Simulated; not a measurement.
# BP: response at fixed volumes

Aim: for BP, see how it responds at chosen volumes.

Method: DFT LDA, scalar-relativistic, plane waves, PAW.

3 further runs of the same task are left out: 3 set aside as unsound or not needed.

**The experiment to reproduce.**

Cubic BP has the zinc-blende structure ($F\bar{4}3m$), in which each atom forms four short, strong and only weakly polar covalent bonds, making the crystal stiff and its thermal expansion small.

X-ray diffraction gives a lattice parameter of $4.534\ \text{Å}$ for crystals grown from boron dissolved in nickel [1], $4.5356 \pm 0.0009\ \text{Å}$ for powder made by magnesium reduction of $\mathrm{BPO_4}$ [1], and $4.535 \pm 0.001\ \text{Å}$ for a polycrystalline bulk sintered at high pressure and recovered [2]. A metal-flux-grown single crystal gives larger values, $4.5383 \pm 0.0008\ \text{Å}$ at $100\ \text{K}$ and $4.5399 \pm 0.0008\ \text{Å}$ at $300\ \text{K}$ [3]. The full spread, about $0.006\ \text{Å}$, exceeds the change between those two temperatures. Zero-point expansion, absent from a static calculation, is larger still, roughly $0.01\ \text{Å}$. The linear expansion coefficient at room temperature is $(3.2 \pm 0.2) \times 10^{-6}\ \text{K}^{-1}$, from a fit to combined single-crystal X-ray and powder neutron data [3].

The stiffness of the network was measured at $300\ \text{K}$ by compression in neon up to $55\ \text{GPa}$. A Vinet fit to single-crystal data gives $B_0 = 179 \pm 1\ \text{GPa}$ and $B_0' = 3.3 \pm 0.1$ [4]. A Murnaghan fit to two powders and one single crystal together, with the zero-pressure cell volume fixed at $93.45\ \text{Å}^3$, gives $174 \pm 2\ \text{GPa}$ and $3.2 \pm 0.2$ [1]. The form of equation is unlikely to explain the difference, since three forms gave nearly equal results for the single-crystal data [4]. Earlier elastic measurements, quoted in both papers, gave $173\ \text{GPa}$ [1, 4].

Nanoindentation of the sintered bulk yields an isotropic Young's modulus of $362 \pm 36\ \text{GPa}$ and a shear modulus of $157 \pm 16\ \text{GPa}$ [2]. Both rest on a Poisson's ratio of $0.15$, estimated from an earlier experimental bulk modulus of $174\ \text{GPa}$ [2].

The slight polarity of the bonds splits the zone-centre optical mode. In the ambient Raman spectrum the TO component is a very weak band at $794\ \text{cm}^{-1}$ [1]. Nonlinear fits to data taken in neon give zero-pressure slopes of $5.77$ (TO) and $5.38\ \text{cm}^{-1}\,\text{GPa}^{-1}$ (LO) [1]; an earlier LO value, measured in methanol-ethanol and quoted there, is $4.89\ \text{cm}^{-1}\,\text{GPa}^{-1}$ [1]. With $B_0 = 174\ \text{GPa}$, the mode Grüneisen parameters are $1.26$ (TO) and $1.13$ (LO) [1]. The abstract of the same paper prints $1.16$ and $1.04$ [1], but the fitted slopes reproduce the former pair.

Sources

[1] "Boron phosphide under pressure: in situ study by Raman scattering and X-ray diffraction" (2015, arXiv:1505.05714)
[2] "Mechanical properties of boron phosphides" (2019, arXiv:1901.06272)
[3] "Thermal expansion coefficients of high thermal conducting BAs and BP materials" (2019, arXiv:1906.04101)
[4] "Equation of state of single-crystal cubic boron phosphide" (2014, arXiv:1407.1677)

The values used for the comparison:

“Equation of state of single-crystal cubic boron phosphide”, 2014, arxiv:1407.1677 reports, for a bulk crystal of BP at 300 K: bulk modulus 179 ± 1 GPa.

How close the calculation comes is told below.

### Step 1. The system as given

It takes space group F-43m (No. 216, cubic). The conventional cell has a = 4.492 Å, b = 4.492 Å, c = 4.492 Å, α = 90.00°, β = 90.00°, γ = 90.00°. Around B (site symmetry -43m) lie 4 P at 1.95 Å. Around P (site symmetry -43m) lie 4 B at 1.95 Å.

Structure file:

```
CELL_PARAMETERS angstrom
0.00000 2.24590 2.24590
2.24590 0.00000 2.24590
2.24590 2.24590 0.00000
ATOMIC_POSITIONS crystal
B 0.00000 0.00000 0.00000
P 0.25000 0.25000 0.25000
```

This is a trial structure built by rule; it need not be a known or stable form of this composition.

The cell is the ideal cubic zincblende prototype; whether it is the stable structure of this composition wasn't checked.

### Step 2. Single point at 1.000 V0

input.yaml

```yaml
crystal:
  lattice:
    - [0.0, 2.2459, 2.2459]
    - [2.2459, 0.0, 2.2459]
    - [2.2459, 2.2459, 0.0]
  atoms:
    - { symbol: B, position: [0.0, 0.0, 0.0] }
    - { symbol: P, position: [0.25, 0.25, 0.25] }
basis:
  ecutwfc: 420
kpoints:
  mp_grid: { grid: [10, 10, 10] }
hamiltonian:
  xc: lda
scf:
  occupations: { method: gaussian, width: 0.02 }
output:
  forces: true
  stress: true
  eigenvalues: true
```

Command:

```console
> dft run input.yaml --threads 1 --pin off --max-ram 1228MiB --backend cpu --events-out ev --progress --plain --runs-dir out
```

The log of the run (excerpt; [...] marks lines left out):

```text
Warning: RAYON_NUM_THREADS=1 ignored (pool sized by the plan → 1); use --threads N
[...]
Pseudopotentials: kind: paw
Pseudopotential: B, paw, valence charge 3, recommended cutoff 420 eV (normal), B.paw
Pseudopotential: P, paw, valence charge 5, recommended cutoff 420 eV (normal), P.paw
Functional definition: SPW92
[...]
Crystal: 2 atoms, lattice volume = 22.657 Å³
Basis set: ecut = 420 eV, 459 PW (Γ)
Bands: 8, of which v1, the nominal top of the filled ones, is band 4 counted from 1 (3 counted from 0)
Symmetry: 24 space group operations
Space group: F-43m (ITA 216), of the structure as read, at distance tolerance 2.8e-5 Å
k-points: 47 of 1000 (time reversal used)
[...]
SCF iter   1: F=—  HF=-876.638769 eV  |F-HF|=—  |Δ(HF+E_count)|=         —  Δρ=5.40e-3  dr2=5.16e-3  ethr=1.77e-3  ⟨swp⟩=6.1  Hψ=3519  notcnv=0
[...]
SCF iter   6: F=-876.637646 eV  HF=-876.637647 eV  |F-HF|=2.07e-8  |Δ(HF+E_count)|=   1.57e-7  Δρ=1.04e-5  dr2=2.89e-8  ethr=1.25e-9  ⟨swp⟩=4.0  Hψ=2232  notcnv=0
[...]
SCF converged after 6 iterations
Free energy (F): -876.637646 eV
[...]
E sigma→0 (E₀):  -876.637646 eV
Fermi energy:    10.052248 eV
[...]
--- Forces (eV/Å), atoms counted from 1 ---
  atom   1  B      0.00000000    -0.00000000    -0.00000000
  atom   2  P     -0.00000000    -0.00000000    -0.00000000
[...]
--- Stress (GPa, compression-positive) ---
       -0.154412       0.000000      -0.000000
        0.000000      -0.154412       0.000000
       -0.000000       0.000000      -0.154412
  P = ⅓ Tr σ = -0.1544 GPa (-1.544 kbar)
--- Band table (eV; the first three rows and the last of 47) ---
  k-point 0: bands = ["-6.1919", "9.4765", "9.4765", "9.4765", "12.9019", "12.9019", "12.9019", "17.2988"]
[...]
```

Run time: 2.2 s. Hardware: 1 thread of Arm Neoverse N1, shared host; peak memory 0.32 GiB.

### Step 3. Variant: xc pbesol, ecutwfc left out

input.yaml: that of step 2 with these lines changed.

```diff
@@ -8,4 +8,2 @@
     - { symbol: P, position: [0.25, 0.25, 0.25] }
-basis:
-  ecutwfc: 420
 kpoints:
@@ -13,3 +11,3 @@
 hamiltonian:
-  xc: lda
+  xc: pbesol
 scf:
@@ -18,3 +16,3 @@
   forces: true
+  eigenvalues: true
   stress: true
-  eigenvalues: true
```

Command:

```console
> dft run input.yaml --threads 1 --pin off --max-ram 1228MiB --backend cpu --events-out ev --progress --plain --runs-dir out
```

The log of the run (excerpt; [...] marks lines left out):

```text
Warning: RAYON_NUM_THREADS=1 ignored (pool sized by the plan → 1); use --threads N
[...]
[... 3 set-up lines as earlier in the session ...]
Functional definition: PBEsol
[...]
Crystal: 2 atoms, lattice volume = 22.657 Å³
Basis set: ecut = 420 eV, 459 PW (Γ), exchange–correlation on 48×48×48 points (8 copies of the dense FFT grid, shifted against one another)
Bands: 8, of which v1, the nominal top of the filled ones, is band 4 counted from 1 (3 counted from 0)
[... 2 set-up lines as earlier in the session ...]
k-points: 47 of 1000 (time reversal used)
[...]
SCF iter   1: F=—  HF=-893.586228 eV  |F-HF|=—  |Δ(HF+E_count)|=         —  Δρ=4.71e-3  dr2=6.00e-3  ethr=1.77e-3  ⟨swp⟩=6.2  Hψ=3517  notcnv=0
[...]
SCF iter   6: F=-893.584670 eV  HF=-893.584670 eV  |F-HF|=1.90e-8  |Δ(HF+E_count)|=   8.12e-8  Δρ=9.85e-6  dr2=2.62e-8  ethr=1.25e-9  ⟨swp⟩=5.0  Hψ=1883  notcnv=0
[...]
SCF converged after 6 iterations
Free energy (F): -893.584670 eV
[...]
E sigma→0 (E₀):  -893.584670 eV
Fermi energy:    10.194129 eV
[...]
--- Forces (eV/Å), atoms counted from 1 ---
  atom   1  B      0.00000000     0.00000000     0.00000000
  atom   2  P     -0.00000000     0.00000000     0.00000000
[...]
--- Stress (GPa, compression-positive) ---
        3.316009      -0.000000      -0.000000
        0.000000       3.316009       0.000000
       -0.000000       0.000000       3.316009
  P = ⅓ Tr σ = 3.3160 GPa (33.160 kbar)
--- Band table (eV; the first three rows and the last of 47) ---
  k-point 0: bands = ["-6.1153", "9.6467", "9.6467", "9.6467", "13.0569", "13.0569", "13.0569", "17.4557"]
[...]
```

Run time: 2.3 s. Hardware: 1 thread of Arm Neoverse N1, shared host; peak memory 0.32 GiB.

| run | ending | energy change | pressure (GPa) | gap (eV) | force (eV/Å) | cycles | time |
| --- | --- | --- | --- | --- | --- | --- | --- |
| step 2 | converged | - | -0.2 | 1.15 | 0.00 | 6 | 2.2 s |
| variant | converged | not comparable | 3.3 | 1.10 | 0.00 | 6 | 2.3 s |

A change of functional puts the total energy on another scale; the pressure goes from -0.2 to 3.3 GPa and the gap on the mesh goes from 1.15 to 1.10 eV. At this fixed cell a higher pressure means that this functional prefers a larger volume than the reference.

(Part 1 of 2 ends here.)
